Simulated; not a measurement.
# Mn3CoP4: the cost of one run

Program: an electronic-structure code. Level of theory: DFT PBE, scalar-relativistic, plane waves, PAW. These are calculated values, not measurements.

## (1) The system as given

It takes space group Pm (No. 6, monoclinic). Conventional cell: a = 5.156 Å, b = 3.118 Å, c = 5.839 Å, α = 90.00°, β = 90.25°, γ = 90.00°. Mn (site symmetry m) has 6 P at 2.22 to 2.34 Å as nearest neighbours. Around Mn (site symmetry m) lie 6 P at 2.29 to 2.38 Å and 2 Mn at 2.63 Å. Around Co (site symmetry m) lie 6 P at 2.24 to 2.36 Å. Around P (site symmetry m) lie 5 Mn at 2.22 to 2.38 Å and 1 Co at 2.36 Å. Around P (site symmetry m) lie 1 Co at 2.24 Å and 5 Mn at 2.29 to 2.40 Å. P (site symmetry m) is surrounded by 2 Co at 2.27 Å and 4 Mn at 2.29 to 2.35 Å. Around P (site symmetry m) lie 4 Mn at 2.29 to 2.36 Å and 2 Co at 2.34 Å and 2 P at 2.60 Å.

Coordinates:

```cif
data_structure
_symmetry_space_group_name_H-M 'P 1'
_symmetry_Int_Tables_number 1
_cell_length_a 5.1560
_cell_length_b 3.1182
_cell_length_c 5.8388
_cell_angle_alpha 90.000
_cell_angle_beta 90.249
_cell_angle_gamma 90.000
_cell_volume 93.87
loop_
_atom_site_label
_atom_site_type_symbol
_atom_site_fract_x
_atom_site_fract_y
_atom_site_fract_z
_atom_site_occupancy
Mn1 Mn 0.99644 0.00000 0.80575 1
Mn2 Mn 0.50187 0.50000 0.29277 1
Mn3 Mn 0.00074 0.50000 0.20301 1
Co1 Co 0.49756 0.00000 0.69812 1
P1 P 0.31158 0.00000 0.06593 1
P2 P 0.81491 0.00000 0.43745 1
P3 P 0.68636 0.50000 0.92593 1
P4 P 0.19053 0.50000 0.57103 1
```

The structure comes from the Materials Project (structure only).

## (2) Ground state at the listed geometry

Contents of input.yaml:

```yaml
crystal:
  lattice:
    - [5.1559936205, 0.0, 0.0]
    - [0.0, 3.118201, 0.0]
    - [-0.0253616627, 0.0, 5.8387291772]
  atoms:
    - { symbol: Mn, position: [0.996444, 0.0, 0.805752], spin: 4.0 }
    - { symbol: Mn, position: [0.501868, 0.5, 0.292774], spin: 4.0 }
    - { symbol: Mn, position: [0.000744, 0.5, 0.203008], spin: 4.0 }
    - { symbol: Co, position: [0.497561, 0.0, 0.698124] }
    - { symbol: P, position: [0.311582, 0.0, 0.065928] }
    - { symbol: P, position: [0.814907, 0.0, 0.437448] }
    - { symbol: P, position: [0.686363, 0.5, 0.925933] }
    - { symbol: P, position: [0.19053, 0.5, 0.571033] }
magnetization:
  spin_polarized: true
basis:
  ecutwfc: 420
  fft_grid_basis: typed
kpoints:
  mp_grid: { grid: [8, 12, 6] }
hamiltonian:
  xc: pbe
  pseudopotentials: { kind: paw }
scf:
  occupations: { method: gaussian, width: 0.05 }
output:
  forces: true
  stress: true
  eigenvalues: true
  bader: true
  write_density: true
  volumetric_format: npy
  populations: true
  elf: true
```

Command:

```sh
> dft run input.yaml --threads 2 --pin off --max-ram 4096MiB --backend cpu --events-out ev --progress --plain --runs-dir out
```

What time and memory should one allow on 2 threads of Arm Neoverse N1, shared host?

About 8.6 min, with a peak of 1.4 GiB.
